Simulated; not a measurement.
# YSb: response at fixed volumes

Aim: for YSb, find the volume at zero pressure and compute its response at set volumes.

Computed with an electronic-structure code (DFT PBE+D3(BJ), scalar-relativistic, plane waves, PAW, unless a step's input says otherwise).

1 further run of the same task is left out (it didn't finish).

**Experimental background.**

YSb is a semimetal with the cubic rock-salt structure, space group Fm-3m. Powder X-ray diffraction on crushed crystals grown from antimony flux gave a refined lattice parameter a = 6.1628 ± 0.0006 Å [1]. Zero-point motion and any thermal expansion make this parameter larger than that of a static lattice, by more than the refinement uncertainty.

Shubnikov–de Haas oscillations were measured on a flux-grown single crystal with a residual resistivity ratio of 63, with the field along [001]. The Fourier spectrum at 2.5 K shows two principal frequencies, 361 T for the α pocket and 877 T for the β pocket [1]. The frequencies are proportional to the extremal cross-sections of the Fermi surface normal to the field, so the β orbit encloses about 2.4 times the area of the α orbit. Lifshitz–Kosevich fits to the temperature dependence of the amplitudes gave cyclotron masses of 0.17 mₑ (α) and 0.27 mₑ (β) [1], which are averages over each orbit.

Angle-resolved photoemission at 30 K, with 53 eV photons on a cleaved (001) surface, places the top of a hole band at −0.75 eV and the bottom of an electron band at −0.30 eV at M̄, relative to the Fermi level [1]. The resulting band gap of 0.45 eV [1] is a local separation below the Fermi level, not a fundamental gap.

Sources

[1] "Magnetoresistance and Shubnikov-de Hass oscillation in YSb" (2016, arXiv:1604.05912)

The runs below aren't set against these values.

## (1) Starting point

Symmetry: Fm-3m, No. 225, cubic system. Conventional cell: a = 6.200 Å, b = 6.200 Å, c = 6.200 Å, α = 90.00°, β = 90.00°, γ = 90.00°. Y (site symmetry m-3m) has 6 Sb at 3.10 Å as nearest neighbours. Sb (site symmetry m-3m) is surrounded by 6 Y at 3.10 Å.

As a file:

```xyz
2
Lattice="0.0000 3.1000 3.1000 3.1000 0.0000 3.1000 3.1000 3.1000 0.0000" Properties=species:S:1:pos:R:3 pbc="T T T"
Y     0.0000    0.0000    0.0000
Sb    3.1000    3.1000    3.1000
```


This is a trial structure, the rocksalt prototype, and another one may lie lower.

## (2) Seeking zero pressure, try 1

input.yaml reads:

```yaml
crystal:
  lattice:
    - [0.0, 3.1, 3.1]
    - [3.1, 0.0, 3.1]
    - [3.1, 3.1, 0.0]
  atoms:
    - { symbol: "Y", position: [0.0, 0.0, 0.0] }
    - { symbol: Sb, position: [0.5, 0.5, 0.5] }
basis:
  ecutwfc: 420
kpoints:
  mp_grid: { grid: [6, 6, 6] }
hamiltonian:
  xc: pbe
  dispersion: d3bj
scf:
  occupations: { method: gaussian, width: 0.05 }
output:
  forces: true
  stress: true
  eigenvalues: true
```

Started as:

```sh
> dft run input.yaml --threads 1 --pin off --max-ram 2560MiB --backend cpu --events-out ev --progress --plain --runs-dir out
```

Standard output, shortened:

```text
[...]
SCF converged after 6 iterations
Free energy (F): -10336.362837 eV
[...]
E sigma→0 (E₀):  -10336.362495 eV
Entropy (-TS):   -0.000683 eV (-0.342 meV/atom)
Fermi energy:    9.786845 eV
[...]
--- Forces (eV/Å), atoms counted from 1 ---
  atom   1  Y     -0.00000000     0.00000000    -0.00000000
  atom   2  Sb     0.00000000    -0.00000000    -0.00000000
[...]
--- Stress (GPa, compression-positive) ---
       -2.082286       0.000000      -0.000000
       -0.000000      -2.082286      -0.000000
       -0.000000       0.000000      -2.082286
  P = ⅓ Tr σ = -2.0823 GPa (-20.823 kbar)
--- Band table (eV; the first three rows and the last of 16) ---
  k-point 0: bands = ["-32.9473", "-17.9976", "-17.9976", "-17.9658", "-17.9658", "-17.9658", "-12.9082", "-12.9082", "-12.9082", "0.1470", "10.6915", "10.6915", "10.6915", "11.0643", "11.0643", "11.0643", "11.6425"]
[...]
```

Wall time 4.3 s (1 thread of Intel Xeon at 2.50GHz (Skylake/Cascade Lake), shared host); peak memory 0.33 GiB.

## (3) Coarse point 2 of the search for the rest volume

input.yaml, as its differences from that of step 2:

```diff
@@ -2,5 +2,5 @@
   lattice:
-    - [0.0, 3.1, 3.1]
-    - [3.1, 0.0, 3.1]
-    - [3.1, 3.1, 0.0]
+    - [0.0, 3.0819644808, 3.0819644808]
+    - [3.0819644808, 0.0, 3.0819644808]
+    - [3.0819644808, 3.0819644808, 0.0]
   atoms:
```

Started as:

```sh
> dft run input.yaml --threads 1 --pin off --max-ram 2560MiB --backend cpu --events-out ev --progress --plain --runs-dir out
```

Standard output, shortened:

```text
[...]
SCF converged after 6 iterations
Free energy (F): -10336.373076 eV
[...]
E sigma→0 (E₀):  -10336.372456 eV
Entropy (-TS):   -0.001242 eV (-0.621 meV/atom)
Fermi energy:    9.998078 eV
[...]
--- Forces (eV/Å), atoms counted from 1 ---
  atom   1  Y     -0.00000000     0.00000000     0.00000000
  atom   2  Sb     0.00000000    -0.00000000    -0.00000000
[...]
--- Stress (GPa, compression-positive) ---
       -1.077428       0.000000      -0.000000
        0.000000      -1.077428      -0.000000
       -0.000000       0.000000      -1.077428
  P = ⅓ Tr σ = -1.0774 GPa (-10.774 kbar)
--- Band table (eV; the first three rows and the last of 16) ---
  k-point 0: bands = ["-32.6545", "-17.7888", "-17.7888", "-17.7553", "-17.7553", "-17.7553", "-12.6222", "-12.6222", "-12.6222", "0.3030", "10.9443", "10.9443", "10.9443", "11.2876", "11.2876", "11.2876", "11.8907"]
[...]
```

Run time: 2.8 s. Hardware: 1 thread of Intel Xeon at 2.50GHz (Skylake/Cascade Lake), shared host; peak memory 0.33 GiB.

## (4) Coarse point 3 of the search for the rest volume

input.yaml, as its differences from that of step 3:

```diff
@@ -2,5 +2,5 @@
   lattice:
-    - [0.0, 3.0819644808, 3.0819644808]
-    - [3.0819644808, 0.0, 3.0819644808]
-    - [3.0819644808, 3.0819644808, 0.0]
+    - [0.0, 3.0641886648, 3.0641886648]
+    - [3.0641886648, 0.0, 3.0641886648]
+    - [3.0641886648, 3.0641886648, 0.0]
   atoms:
```

Started as:

```sh
> dft run input.yaml --threads 1 --pin off --max-ram 2560MiB --backend cpu --events-out ev --progress --plain --runs-dir out
```

Standard output, shortened:

```text
[...]
SCF converged after 6 iterations
Free energy (F): -10336.376581 eV
[...]
E sigma→0 (E₀):  -10336.375675 eV
Entropy (-TS):   -0.001812 eV (-0.906 meV/atom)
Fermi energy:    10.211089 eV
[...]
--- Forces (eV/Å), atoms counted from 1 ---
  atom   1  Y     -0.00000000     0.00000000    -0.00000000
  atom   2  Sb     0.00000000    -0.00000000    -0.00000000
[...]
--- Stress (GPa, compression-positive) ---
       -0.030659       0.000000       0.000000
        0.000000      -0.030659       0.000000
        0.000000      -0.000000      -0.030659
  P = ⅓ Tr σ = -0.0307 GPa (-0.307 kbar)
--- Band table (eV; the first three rows and the last of 16) ---
  k-point 0: bands = ["-32.3595", "-17.5823", "-17.5823", "-17.5471", "-17.5471", "-17.5471", "-12.3342", "-12.3342", "-12.3342", "0.4591", "11.1982", "11.1982", "11.1982", "11.5122", "11.5122", "11.5122", "12.1406"]
[...]
```

It took 2.9 s on 1 thread of Intel Xeon at 2.50GHz (Skylake/Cascade Lake), shared host; peak memory 0.33 GiB.

Symmetry fixes shape and atoms, so only the volume is sought, on a coarse mesh:

```
try  volume (Å³/atom)  pressure (GPa)
  1            29.791           -2.08
  2            29.274           -1.08
  3            28.770           -0.03
```

## (5) Single point at 1.000 V0

input.yaml reads:

```yaml
crystal:
  lattice:
    - [0.0, 3.0642, 3.0642]
    - [3.0642, 0.0, 3.0642]
    - [3.0642, 3.0642, 0.0]
  atoms:
    - { symbol: "Y", position: [0.0, 0.0, 0.0] }
    - { symbol: Sb, position: [0.5, 0.5, 0.5] }
basis:
  ecutwfc: 420
kpoints:
  mp_grid: { grid: [12, 12, 12] }
hamiltonian:
  xc: pbe
  dispersion: d3bj
scf:
  occupations: { method: fermi_dirac, width: 0.15 }
output:
  forces: true
  stress: true
  eigenvalues: true
```

Started as:

```sh
> dft run input.yaml --threads 1 --pin off --max-ram 2560MiB --backend cpu --events-out ev --progress --plain --runs-dir out
```

Standard output, shortened:

```text
Warning: RAYON_NUM_THREADS=1 ignored (pool sized by the plan → 1); use --threads N
band count auto-derived: 18 (N_el = 26.0; filled up to band 13; 17 by the electrons, moments and atoms)
[...]
Pseudopotentials: kind: paw
Pseudopotential: Y, paw, valence charge 11, recommended cutoff 420 eV (normal), Y.paw
Pseudopotential: Sb, paw, valence charge 15, recommended cutoff 420 eV (normal), Sb.paw
Functional definition: PBE
[...]
Crystal: 2 atoms, lattice volume = 57.542 Å³
[...]
  atom   2  Sb     0.00000000    -0.00000000    -0.00000000
[...]
--- Stress (GPa, compression-positive) ---
       -0.134658      -0.000000       0.000000
        0.000000      -0.134658       0.000000
        0.000000      -0.000000      -0.134658
  P = ⅓ Tr σ = -0.1347 GPa (-1.347 kbar)
--- Band table (eV; the first three rows and the last of 72) ---
  k-point 0: bands = ["-32.3522", "-17.6018", "-17.6018", "-17.5665", "-17.5665", "-17.5665", "-12.3274", "-12.3274", "-12.3274", "0.4505", "11.1897", "11.1897", "11.1897", "11.5138", "11.5138", "11.5138", "12.1429", "12.1430"]
[...]
```

It took 7.8 s on 1 thread of Intel Xeon at 2.50GHz (Skylake/Cascade Lake), shared host; peak memory 0.39 GiB.

## (6) Phonons at Γ at 1.000 V0

input.yaml, as its differences from that of step 5:

```diff
@@ -18,4 +18,5 @@
 output:
-  forces: true
-  stress: true
   eigenvalues: true
+phonons:
+  method: dfpt
+  eigenvectors: true
```

Started as:

```sh
> dft run input.yaml --threads 1 --pin off --max-ram 2560MiB --backend cpu --events-out ev --progress --plain --runs-dir out
```

Standard output, shortened:

```text
Warning: RAYON_NUM_THREADS=1 ignored (pool sized by the plan → 1); use --threads N
band count auto-derived: 18 (N_el = 26.0; filled up to band 13; 17 by the electrons, moments and atoms)
[...]
Pseudopotentials: kind: paw
Pseudopotential: Y, paw, valence charge 11, recommended cutoff 420 eV (normal), Y.paw
Pseudopotential: Sb, paw, valence charge 15, recommended cutoff 420 eV (normal), Sb.paw
Functional definition: PBE
[...]
Crystal: 2 atoms, lattice volume = 57.542 Å³
[...]
  pairwise dispersion correction: d3bj (s6 = 1.0, s8 = 0.7875, a1 = 0.4289, a2_bohr = 4.4407), with the weights of each atom's references fixed at the reference crystal's, and the forces and stress that the weights' published response gives there kept as a pressure on the atom's counted [...]
  ASR residual per site (eV/Å²): 2.10e-4 2.32e-5
  Γ frequencies (cm⁻¹): 0.00 0.00 0.00 170.66 170.66 170.66
  non-analytic LO–TO correction: not included (Born effective charges unavailable; polar crystals: no LO–TO splitting at Γ)
```

Run time: 100 s. Hardware: 1 thread of Intel Xeon at 2.50GHz (Skylake/Cascade Lake), shared host; peak memory 0.78 GiB.

The optical modes at Γ, the three translations left out (i: imaginary):

```
cm⁻¹  modes
 171      3
```

Displacements in the lowest optical mode (171 cm⁻¹), eigenvector over the root of the mass, scaled so that the longest move is 1. It is one member of a degenerate level, so its direction within the level is arbitrary.

```
atom     x      y      z
  Y1  0.00   0.12   0.99
 Sb2  0.00  -0.09  -0.72
```

(Continued in part 2 of 4.)
